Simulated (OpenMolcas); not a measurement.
# Rh⁴⁺ among point charges: CASSCF and CASPT2 levels and susceptibility, part 2 of 2

How does a field of 6 point charges split the states of Rh⁴⁺, and what χT follows?

OpenMolcas 26.06; ANO-RCC-VDZP, DKH2, active space 5 electrons in 5 orbitals (4d), orbitals: per spin and parity. Surroundings: 6 point charges of -0.65 e arranged as an octahedron (Oh), 1.8 Å from the ion. Earlier steps stand in the parts before.

### Step 7. CASPT2: IPEA 0.25, imaginary shift 0.1 (closed shells correlated: 4s 4p)

The input, a.inp:

```
>>> COPY JOB001 $Project.JobIph
&CASPT2
Multistate=1 1
Frozen=8 6
IPEA=0.25
Imaginary=0.1
MaxIter=60
WThr=0.0 0.3 0.05
PrWF=0.5
NoMix
>>> COPY JOB002 $Project.JobIph
&CASPT2
Multistate=24 1 2 3 4 5 6 7 8 9 10 11 12 13 14 15 16 17 18 19 20 21 22
23 24
NoMult
Frozen=8 6
IPEA=0.25
Imaginary=0.1
MaxIter=60
WThr=0.0 0.3 0.05
PrWF=0.5
NoMix
>>> COPY JOB003 $Project.JobIph
&CASPT2
Multistate=75 1 2 3 4 5 6 7 8 9 10 11 12 13 14 15 16 17 18 19 20 21 22
23 24 25 26 27 28 29 30 31 32 33 34 35 36 37 38 39 40 41 42 43 44 45 46
47 48 49 50 51 52 53 54 55 56 57 58 59 60 61 62 63 64 65 66 67 68 69 70
71 72 73 74 75
NoMult
Frozen=8 6
IPEA=0.25
Imaginary=0.1
MaxIter=60
WThr=0.0 0.3 0.05
PrWF=0.5
NoMix
```

Standard output:

```text
Orbital specifications:
      -----------------------

      Symmetry species                           1   2
                                                ag  au
      Frozen orbitals                            8   6
      Inactive orbitals                          1   3
      Active orbitals                            5   0
      Secondary orbitals                         7  13
      Deleted orbitals                           0   0
      Number of basis functions                 21  22
Type of calculation                        SS-CASPT2
      Fock operator                              state-specific
      IPEA shift                                 0.25
      Real shift                                 0.00
      Imaginary shift                            0.10
      The input orbitals will be transformed to quasi-canonical
Reference energy:       -4781.5507321889
      E2 (Non-variational):      -0.2345109454
      Shift correction:          -0.0000969377
      E2 (Variational):          -0.2346078831
      Total energy:           -4781.7853400720
      Residual norm:              0.0000000939
      Reference weight:           0.95575
      Contributions to the CASPT2 correlation energy
      Active & Virtual Only:         -0.0508695874
      One Inactive Excited:          -0.1195950212
      Two Inactive Excited:          -0.0640463368
::    CASPT2 Root  1     Total energy:  -4781.78534007
Orbital specifications:
      -----------------------

      Symmetry species                           1   2
                                                ag  au
      Frozen orbitals                            8   6
      Inactive orbitals                          1   3
      Active orbitals                            5   0
      Secondary orbitals                         7  13
      Deleted orbitals                           0   0
      Number of basis functions                 21  22
Type of calculation                        SS-CASPT2
      Fock operator                              state-specific
      IPEA shift                                 0.25
      Real shift                                 0.00
      Imaginary shift                            0.10
      The input orbitals will be transformed to quasi-canonical
Reference energy:       -4781.4205384964
      E2 (Non-variational):      -0.2425137661
      Shift correction:          -0.0001032954
      E2 (Variational):          -0.2426170614
      Total energy:           -4781.6631555579
      Residual norm:              0.0000000484
      Reference weight:           0.95425
      Contributions to the CASPT2 correlation energy
      Active & Virtual Only:         -0.0531505371
      One Inactive Excited:          -0.1234924751
      Two Inactive Excited:          -0.0658707539
Reference energy:       -4781.4205384964
      E2 (Non-variational):      -0.2427468527
      Shift correction:          -0.0001037495
      E2 (Variational):          -0.2428506022
      Total energy:           -4781.6633890987
      Residual norm:              0.0000000472
      Reference weight:           0.95415
      Contributions to the CASPT2 correlation energy
      Active & Virtual Only:         -0.0532659028
      One Inactive Excited:          -0.1235659697
      Two Inactive Excited:          -0.0659149802
::    CASPT2 Root  1     Total energy:  -4781.66315556
::    CASPT2 Root  2     Total energy:  -4781.66338910
::    CASPT2 Root  3     Total energy:  -4781.66331070
::    CASPT2 Root  4     Total energy:  -4781.65851662
::    CASPT2 Root  5     Total energy:  -4781.65845176
::    CASPT2 Root  6     Total energy:  -4781.65849313
::    CASPT2 Root  7     Total energy:  -4781.65679248
::    CASPT2 Root  8     Total energy:  -4781.65669893
::    CASPT2 Root  9     Total energy:  -4781.65594596
::    CASPT2 Root 10     Total energy:  -4781.63492786
::    CASPT2 Root 11     Total energy:  -4781.63506396
::    CASPT2 Root 12     Total energy:  -4781.63509612
::    CASPT2 Root 13     Total energy:  -4781.63018301
::    CASPT2 Root 14     Total energy:  -4781.62977672
::    CASPT2 Root 15     Total energy:  -4781.62945247
::    CASPT2 Root 16     Total energy:  -4781.63218775
::    CASPT2 Root 17     Total energy:  -4781.63213872
::    CASPT2 Root 18     Total energy:  -4781.57655844
::    CASPT2 Root 19     Total energy:  -4781.57710531
::    CASPT2 Root 20     Total energy:  -4781.57698332
::    CASPT2 Root 21     Total energy:  -4781.57515604
::    CASPT2 Root 22     Total energy:  -4781.57051545
::    CASPT2 Root 23     Total energy:  -4781.57057942
::    CASPT2 Root 24     Total energy:  -4781.57079817
Orbital specifications:
      -----------------------

      Symmetry species                           1   2
                                                ag  au
      Frozen orbitals                            8   6
      Inactive orbitals                          1   3
      Active orbitals                            5   0
      Secondary orbitals                         7  13
      Deleted orbitals                           0   0
      Number of basis functions                 21  22
Type of calculation                        SS-CASPT2
      Fock operator                              state-specific
      IPEA shift                                 0.25
      Real shift                                 0.00
      Imaginary shift                            0.10
      The input orbitals will be transformed to quasi-canonical
Reference energy:       -4781.3642027339
      E2 (Non-variational):      -0.2424390980
      Shift correction:          -0.0001012749
      E2 (Variational):          -0.2425403730
      Total energy:           -4781.6067431068
      Residual norm:              0.0000007810
      Reference weight:           0.95449
      Contributions to the CASPT2 correlation energy
      Active & Virtual Only:         -0.0497707621
      One Inactive Excited:          -0.1306501636
      Two Inactive Excited:          -0.0620181723
Reference energy:       -4781.3642027339
      E2 (Non-variational):      -0.2424380547
      Shift correction:          -0.0001012836
      E2 (Variational):          -0.2425393383
      Total energy:           -4781.6067420722
      Residual norm:              0.0000007791
      Reference weight:           0.95449
      Contributions to the CASPT2 correlation energy
      Active & Virtual Only:         -0.0497667070
      One Inactive Excited:          -0.1306524680
      Two Inactive Excited:          -0.0620188797
::    CASPT2 Root  1     Total energy:  -4781.60674311
::    CASPT2 Root  2     Total energy:  -4781.60674207
::    CASPT2 Root  3     Total energy:  -4781.60688207
::    CASPT2 Root  4     Total energy:  -4781.60356604
::    CASPT2 Root  5     Total energy:  -4781.60194855
::    CASPT2 Root  6     Total energy:  -4781.60201300
::    CASPT2 Root  7     Total energy:  -4781.60194979
::    CASPT2 Root  8     Total energy:  -4781.60050564
::    CASPT2 Root  9     Total energy:  -4781.60041364
::    CASPT2 Root 10     Total energy:  -4781.60035989
::    CASPT2 Root 11     Total energy:  -4781.59822328
::    CASPT2 Root 12     Total energy:  -4781.59827078
::    CASPT2 Root 13     Total energy:  -4781.59596965
::    CASPT2 Root 14     Total energy:  -4781.58973149
::    CASPT2 Root 15     Total energy:  -4781.58976441
::    CASPT2 Root 16     Total energy:  -4781.58986626
::    CASPT2 Root 17     Total energy:  -4781.58538836
::    CASPT2 Root 18     Total energy:  -4781.58537144
::    CASPT2 Root 19     Total energy:  -4781.57841831
::    CASPT2 Root 20     Total energy:  -4781.57842612
::    CASPT2 Root 21     Total energy:  -4781.57851023
::    CASPT2 Root 22     Total energy:  -4781.57100520
::    CASPT2 Root 23     Total energy:  -4781.57142105
::    CASPT2 Root 24     Total energy:  -4781.57123919
::    CASPT2 Root 25     Total energy:  -4781.56824526
::    CASPT2 Root 26     Total energy:  -4781.56108255
::    CASPT2 Root 27     Total energy:  -4781.56102577
::    CASPT2 Root 28     Total energy:  -4781.56101471
::    CASPT2 Root 29     Total energy:  -4781.56050398
::    CASPT2 Root 30     Total energy:  -4781.56068283
```

This run: 5.2 s of run time, 1 thread of Arm Neoverse V2, shared host.

SS-CASPT2: lowest energy less the reference's lowest, -0.2346 hartree; reference weights 0.945 to 0.956.

Spin-free states, with their symmetry labels:

| state | degeneracy | E (cm-1) | free-ion L (%) |
| --- | --- | --- | --- |
| 6A1 | 1 | 0 | S (100) |
| 4T1 | 3 | 26788 | G (80) |
| 4T2 | 3 | 27841 | G (98) |
| 4E | 2 | 28223 | G (100) |
| 4A1 | 1 | 28399 | G (100) |
| 4T2 | 3 | 32989 | D (96) |
| 4E | 2 | 33618 | D (100) |
| 4T1 | 3 | 34136 | P (81) |
| 2T2 | 3 | 39187 | I (74) |
| 2A2 | 1 | 39895 | I (86) |
| 2T1 | 3 | 40245 | I (89) |
| 2T2 | 3 | 40584 | I (91) |
| 2E | 2 | 41062 | I (97) |
| 2A1 | 1 | 41562 | I (100) |
| 2T2 | 3 | 42919 | D (53) |
| 2E | 2 | 43886 | D (81) |
| 2T1 | 3 | 45407 | F (76) |
| 4T1 | 3 | 45751 | F (99) |
| 4A2 | 1 | 46130 | F (100) |
| 2T2 | 3 | 46994 | F (35) |
| 4T2 | 3 | 47123 | F (95) |
| 2A2 | 1 | 47647 | F (86) |
| 2T1 | 3 | 49228 | H (78) |
| 2E | 2 | 49326 | G (54) |

With spin-orbit coupling:

```csv
E (cm-1),Degeneracy,Label,2S+1,g
0,2,Γ7,6,3.33 3.33 3.33
0,4,Γ8,6,
26060,2,Γ7,4,2.27 2.27 2.27
26520,4,Γ8,4,
26610,4,Γ8,4,
27000,2,Γ6,4,2.37 2.37 2.37
27280,2,Γ7,4,1.97 1.97 1.97
27660,4,Γ8,4,
27990,2,Γ6,4,4.61 4.61 4.61
28070,4,Γ8,4,
28140,4,Γ8,4,
28150,2,Γ7,4,2.41 2.41 2.41
28330,2,Γ6,4,0.48 0.48 0.48
28440,4,Γ8,4,
31140,4,Γ8,4,
31810,2,Γ7,4,2.34 2.34 2.34
31960,4,Γ8,4,
32460,2,Γ6,4,1.87 1.87 1.87
33100,4,Γ8,4,
33170,2,Γ6,4,0.27 0.27 0.27
33550,2,Γ7,4,4.10 4.10 4.10
35210,2,Γ6,4,1.52 1.52 1.52
35430,4,Γ8,4,
35780,2,Γ7,4,2.34 2.34 2.34
```

Powder χT (cm³ K/mol): 4.36 at 2 K, 4.36 at 5 K, 4.36 at 10 K, 4.36 at 20 K, 4.36 at 50 K, 4.36 at 100 K, 4.36 at 150 K, 4.36 at 200 K, 4.36 at 250 K, 4.36 at 300 K.

A ligand-field fit to the states below 45000 cm-1 gives 10Dq = 2871 cm-1, B = 794 cm-1 and C = 3869 cm-1 (C/B = 4.87), with a deviation of 650 cm-1.

### Step 8. The methods side by side

A. CASSCF
B. SS-CASPT2, IPEA 0.25, imaginary shift 0.1 (closed shells correlated: 4s 4p)

| method | ground state | first gap with spin-orbit (cm-1) | χT at 300 K |
| --- | --- | --- | --- |
| A | 6A1 | 0.2 | 4.37 |
| B | 6A1 | 0.2 | 4.36 |

### Step 9. Outcome

The summary covers parts 1 to 2.

| quantity | value |
| --- | --- |
| method | SS-CASPT2, IPEA 0.25, imaginary shift 0.1 (closed shells correlated: 4s 4p) |
| spin-free ground state | 6A1, 1-fold in its orbital part |
| lowest level | 2-fold Γ7, g = 3.33, 3.33, 3.33 |
| next level | 0.2 cm⁻¹ |
| χT at 300 K | 4.36 cm³ K/mol |
| effective moment at 300 K | 5.91 μB |

Cost by method:

| method | time of its own steps | time with the reference |
| --- | --- | --- |
| A. CASSCF | 20 s | 20 s |
| B. SS-CASPT2, IPEA 0.25, imaginary shift 0.1, +4s 4p | 5.2 s | 26 s |

Times are of one thread on a shared host.

The spin-free ground state (6A1) comes to 100 % from free-ion S terms and keeps the highest spin of the shell. χT at 300 K is 4.36, against 4.39 cm³ K/mol for the spin alone, as a half-filled shell (L = 0) has no orbital moment. An active space of the d shell alone favours high spin; real ions in strong fields can be low spin. A ligand-field fit to the states below 45000 cm-1 gives 10Dq = 2871 cm-1, B = 794 cm-1 and C = 3869 cm-1 (C/B = 4.87), with a deviation of 650 cm-1. CASPT2 does not keep the components of a term degenerate, and the means are used. The field of point charges can differ much from that of real complexes. With metal d orbitals alone active, the gaps between spin states are rough; where two lie within a few thousand cm-1, their order is open. This is an electrostatic model: the charges have no orbitals.
